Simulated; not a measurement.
# TaC: response to strain, part 2 of 2

TaC is deformed so: zz strain of +3 %. What stress and forces result, by LAPW, PAW and all-electron datasets made for the crystal?

DFT PBEsol; a database cell (COD). «Crystal datasets» are all-electron PAW datasets made for this crystal. Earlier steps stand in the parts before.

### 5 All-electron PAW on datasets made for the crystal

input.yaml

```yaml
crystal:
  lattice:
    - [0.0, 2.227, 2.29381]
    - [2.227, 0.0, 2.29381]
    - [2.227, 2.227, 0.0]
  atoms:
    - { symbol: Ta, position: [0.0, 0.0, 0.0] }
    - { symbol: C, position: [0.5, 0.5, 0.5] }
kpoints:
  mp_grid: { grid: [13, 13, 13] }
scf:
  occupations: { method: fermi_dirac, width: 0.08 }
hamiltonian:
  xc: pbesol
  pseudopotentials: { kind: all_electron, datasets: crystal }
output:
  forces: true
  stress: true
  eigenvalues: true
  efg: { contact_densities: true }
```

On the command line:

```sh
$ dft run input.yaml --threads 1 --pin off --max-ram 3072MiB --backend cpu --events-out ev --progress --plain --runs-dir out
```

Standard output:

```text
hamiltonian.pseudopotentials.datasets: crystal makes datasets for this crystal and solves the spheres of its atoms anew in each pass: cutoff 460.0 eV, the density's 1840.0 eV; for an error of 0.50 meV an atom under PBE, 1.0 meV for the cell; an energy difference from a run of another recipe may be off by several times the error for the cell, under r2SCAN by more, where some 0.1 meV an atom stays at smaller errors; C in spheres of 0.873 Å, 4 of its electrons in bands; Ta in spheres of 1.349 Å, 27 of its electrons in bands
band count auto-derived: 22 (N_el = 31.0; filled up to band 16; 20 by the electrons, moments and atoms)
Ta: output.efg is read without spin–orbit coupling, which moves field gradients at and beside such atoms by some per cent and up to a factor of two; PAW files take it under magnetization.noncollinear and magnetization.spin_orbit
Engine: dft
Pseudopotentials: kind: all_electron
Pseudopotential: Ta, paw, valence charge 27, recommended cutoff 460 eV (normal), Koelling and Harmon's equation, gaussian nucleus
Pseudopotential: C, paw, valence charge 4, recommended cutoff 460 eV (normal), Koelling and Harmon's equation, gaussian nucleus
Functional definition: PBEsol
  exchange = pbesol_x
  correlation = pbesol_c
Crystal: 2 atoms, lattice volume = 22.752 Å³
Basis set: ecut = 460 eV, 533 PW (Γ), exchange–correlation on 48×48×48 points (8 copies of the dense FFT grid, shifted against one another)
Bands: 22, of which v1, the nominal top of the filled ones, is band 16 counted from 1 (15 counted from 0)
Symmetry: 16 space group operations
Space group: I4/mmm (ITA 139), of the structure as read, at distance tolerance 2.8e-5 Å
k-points: 196 of 2197
Non-local potential: Ta, projectors of the file, l = 0: 2, l = 1: 2, l = 2: 1, l = 3: 2
Non-local potential: C, projectors of the file, l = 0: 1, l = 1: 1
PAW form: soft (Blöchl's): semilocal exchange-correlation on the pseudo side does not see the compensation charge
PAW one-centre angular grid: Ta, 590 points (default); XC on its mesh's 1817 points in the sphere
PAW one-centre angular grid: C, 110 points (default); XC on its mesh's 1925 points in the sphere
Initial density: superposition of atomic densities (neutral atoms: chi_scale 0, normalization atom)
Initial wavefunctions: pseudopotential atomic-orbital guess
Functional: x = pbesol(κ = 0.804, μ = 0.12345679012345678), c = pbesol(β = 0.046)
iter 1 solved again at ethr=4.05e-2 eV; its pass at ethr=1.00e-1 eV (dr2=1.26e1 eV) is discarded
SCF iter   1: F=—  HF=-425480.461577 eV  |F-HF|=—  |Δ(HF+E_count)|=         —  Δρ=1.91e-1  dr2=1.21e1  ethr=4.05e-2  ⟨swp⟩=2.0  Hψ=22083  notcnv=0
preconditioner: auto → Kerker (q_TF=auto, 2.873 Å⁻¹)  [metal: Δε(μ)=0.025 eV  Ē_g=24.110 eV  σ=0.080 eV  W_gap=0.08  n_scr=14 (ndim 8)  ℏωp=41.9 eV  f_vac=0.000  D(μ)=0.62/eV (n_scr^D=0)]
SCF iter   2: F=—  HF=-425477.925135 eV  |F-HF|=—  |Δ(HF+E_count)|=    2.54e0  Δρ=7.97e-2  dr2=2.15e0  ethr=3.89e-2  ⟨swp⟩=2.6  Hψ=8794  notcnv=0  defer=2
iter 3 solved again at ethr=3.69e-4 eV; its pass at ethr=6.93e-3 eV (dr2=1.14e-1 eV) is discarded
SCF iter   3: F=—  HF=-425477.261897 eV  |F-HF|=—  |Δ(HF+E_count)|=   6.63e-1  Δρ=2.72e-2  dr2=1.15e-1  ethr=3.69e-4  ⟨swp⟩=2.1  Hψ=17228  notcnv=0  defer=10
SCF iter   4: F=—  HF=-425477.277029 eV  |F-HF|=—  |Δ(HF+E_count)|=   1.51e-2  Δρ=1.57e-2  dr2=3.04e-2  ethr=3.69e-4  ⟨swp⟩=3.1  Hψ=9102  notcnv=0  defer=6
SCF iter   5: F=—  HF=-425477.296815 eV  |F-HF|=—  |Δ(HF+E_count)|=   1.98e-2  Δρ=3.56e-3  dr2=1.40e-3  ethr=9.82e-5  ⟨swp⟩=3.0  Hψ=12179  notcnv=0  defer=1
SCF iter   6: F=—  HF=-425477.295301 eV  |F-HF|=—  |Δ(HF+E_count)|=   1.51e-3  Δρ=1.05e-3  dr2=1.87e-4  ethr=4.51e-6  ⟨swp⟩=3.0  Hψ=10162  notcnv=0
SCF iter   7: F=—  HF=-425477.296254 eV  |F-HF|=—  |Δ(HF+E_count)|=   9.53e-4  Δρ=3.03e-4  dr2=1.62e-5  ethr=6.02e-7  ⟨swp⟩=3.0  Hψ=12522  notcnv=0
SCF iter   8: F=—  HF=-425477.296215 eV  |F-HF|=—  |Δ(HF+E_count)|=   3.86e-5  Δρ=7.85e-5  dr2=1.71e-6  ethr=5.23e-8  ⟨swp⟩=2.3  Hψ=7508  notcnv=0
SCF iter   9: F=—  HF=-425477.296216 eV  |F-HF|=—  |Δ(HF+E_count)|=   1.74e-7  Δρ=8.21e-6  dr2=1.36e-8  ethr=5.50e-9  ⟨swp⟩=3.0  Hψ=7963  notcnv=0
SCF iter  10: F=-425477.296216 eV  HF=-425477.296216 eV  |F-HF|=2.33e-9  |Δ(HF+E_count)|=   1.79e-8  Δρ=2.15e-6  dr2=1.37e-9  ethr=4.39e-11  ⟨swp⟩=3.0  Hψ=9107  notcnv=0
SCF 1 converged in 10 iterations: F = -425477.296216 eV  dr2 = 1.37e-9
  Residual-converged pass: ⟨swp⟩=2.0  Hψ=5681  notcnv=0  max |occ|·‖R‖ = 5.2e-6 eV (tolerance 5.3e-6 eV)  dr2=1.36e-9  dr2_onsite=4.68e-9  max |Δocc| = 2.9e-10
SCF converged after 10 iterations
Free energy (F): -425477.296216 eV
Harris-Foulkes:  -425477.296216 eV  (|F-HF|=2.33e-9)
Internal energy: -425477.283616 eV  (E = F + TS)
E sigma→0 (E₀):  -425477.289916 eV
Entropy (-TS):   -0.012600 eV (-6.300 meV/atom)
Past the cutoff: the bands carry plane waves up to 1.75 times it, of which those up to 1.5 times it add -0.000262 eV an atom, each by itself; the spheres take 0.000197 eV an atom off the energy for waves past 1.75 times it
By the cutoff:   a pressure is off by up to 0.007 GPa (1.2 times the spheres' own share and the shells' term, over an atom's volume, and 0.004 GPa: a bound that held against runs at twice the plane waves)
Past the cutoffs: a stress includes 0.0034 GPa for waves and charges beyond them, in addition to the slope of what the spheres take
In the spheres:  the bands' charges fall short by 6.1e-7 e at most (sound up to 1e-3)
Fermi energy:    24.228422 eV
--- Per-component energies (eV) ---
  The terms above E_closure are by the made datasets' own strengths, without shells solved beside the bands.
--- Forces (eV/Å), atoms counted from 1 ---
  atom   1  Ta    -0.00000000     0.00000000     0.00000000
  atom   2  C      0.00000000     0.00000000     0.00000000
  max |Σ_I F_I| component: 2.56e-30 eV/Å
--- Stress (GPa, compression-positive) ---
       -6.353269       0.000000       0.000000
        0.000000      -6.353269       0.000000
        0.000000      -0.000000     -22.912153
  P = ⅓ Tr σ = -11.8729 GPa (-118.729 kbar)
--- PAW observables at the nuclei: V_zz in 10²¹ V/m², potentials from the cell's mean, atoms counted from 1 ---
  atom   1  Ta V_zz =   +13.285519   η = 0.0000   by run symmetry: allowed
            electrostatic potential = -14496.654865 V   contact ρ = 8140154.241030 e/Å³
  atom   2  C  V_zz =    +0.526999   η = 0.0000   by run symmetry: allowed
            electrostatic potential = -428.854612 V   contact ρ = 861.469682 e/Å³
--- Band table (eV; the first three rows and the last of 196) ---
  k-point 0: bands = ["-44.5459", "-10.8460", "-10.8167", "-10.8167", "3.6364", "3.6437", "3.6488", "3.6488", "3.6875", "3.6900", "3.6900", "9.6445", "22.6890", "23.0274", "23.0274", "23.6889", "23.8316", "23.8316", "24.5856", "25.0127", "30.5151"]
  k-point 1: bands = ["-44.5436", "-10.8709", "-10.8359", "-10.8198", "3.6373", "3.6449", "3.6490", "3.6502", "3.6862", "3.6881", "3.6899", "9.8054", "22.1020", "22.3946", "22.6148", "23.3465", "23.4529", "24.2263", "25.7210", "26.1203", "30.8437"]
  k-point 2: bands = ["-44.5372", "-10.9737", "-10.8541", "-10.8284", "3.6382", "3.6483", "3.6508", "3.6537", "3.6824", "3.6828", "3.6902", "10.2703", "20.8143", "21.3395", "21.5039", "23.6956", "23.7962", "24.6662", "27.3563", "27.8126", "31.6385"]
  k-point 195: bands = ["-44.4955", "-11.4029", "-11.0430", "-11.0179", "3.6573", "3.6602", "3.6608", "3.6614", "3.6727", "3.6727", "3.6748", "11.7927", "19.3802", "19.7242", "22.2338", "22.6370", "27.2415", "28.0425", "28.1420", "30.4653", "32.3588"]
```

Run time: 27 s. Hardware: 1 thread of Arm Neoverse V2, shared host; peak memory 0.76 GiB.

This run gives: pressure -11.87 GPa; no gap; Vzz Ta1 13.29 (η = 0.00), C2 0.53 (η = 0.00) (10²¹ V/m²).

### 6 Stress and forces compared

Stress (GPa, compression positive):

| method | xx | yy | zz | yz | xz | xy |
| --- | --- | --- | --- | --- | --- | --- |
| LAPW | -6.35 | -6.35 | -22.91 | 0.00 | 0.00 | 0.00 |
| PAW | -6.26 | -6.26 | -22.95 | 0.00 | 0.00 | 0.00 |
| crystal datasets | -6.35 | -6.35 | -22.91 | 0.00 | 0.00 | 0.00 |

```
          method  pressure (GPa)  Vzz Ta1 (10²¹ V/m²)  Vzz C2 (10²¹ V/m²)  SCF cycles, all passes
            LAPW          -11.87                    –                   –                      10
             PAW          -11.82                13.97                0.53                       6
crystal datasets          -11.87                13.29                0.53                      10
```

### 7 Summary of results

What follows sums up all 2 parts.

```
                                 quantity                                                 value
                                 pressure  LAPW -11.87, PAW -11.82, crystal datasets -11.87 GPa
largest shear or deviatoric stress (LAPW)                                             11.04 GPa
```

The largest part of the stress beyond the pressure is 11.04 GPa in size, in the zz component; the atoms are carried along and not relaxed. No run of the undeformed cell stands beside it, so the pressure holds what the given cell had before the change. PAW: stress within 0.09 GPa of LAPW. Crystal datasets: stress within 0.01 GPa of LAPW. Spin-orbit coupling is left out, though the cell holds Ta; in elements this heavy it can shift bands and gaps by tenths of an eV.
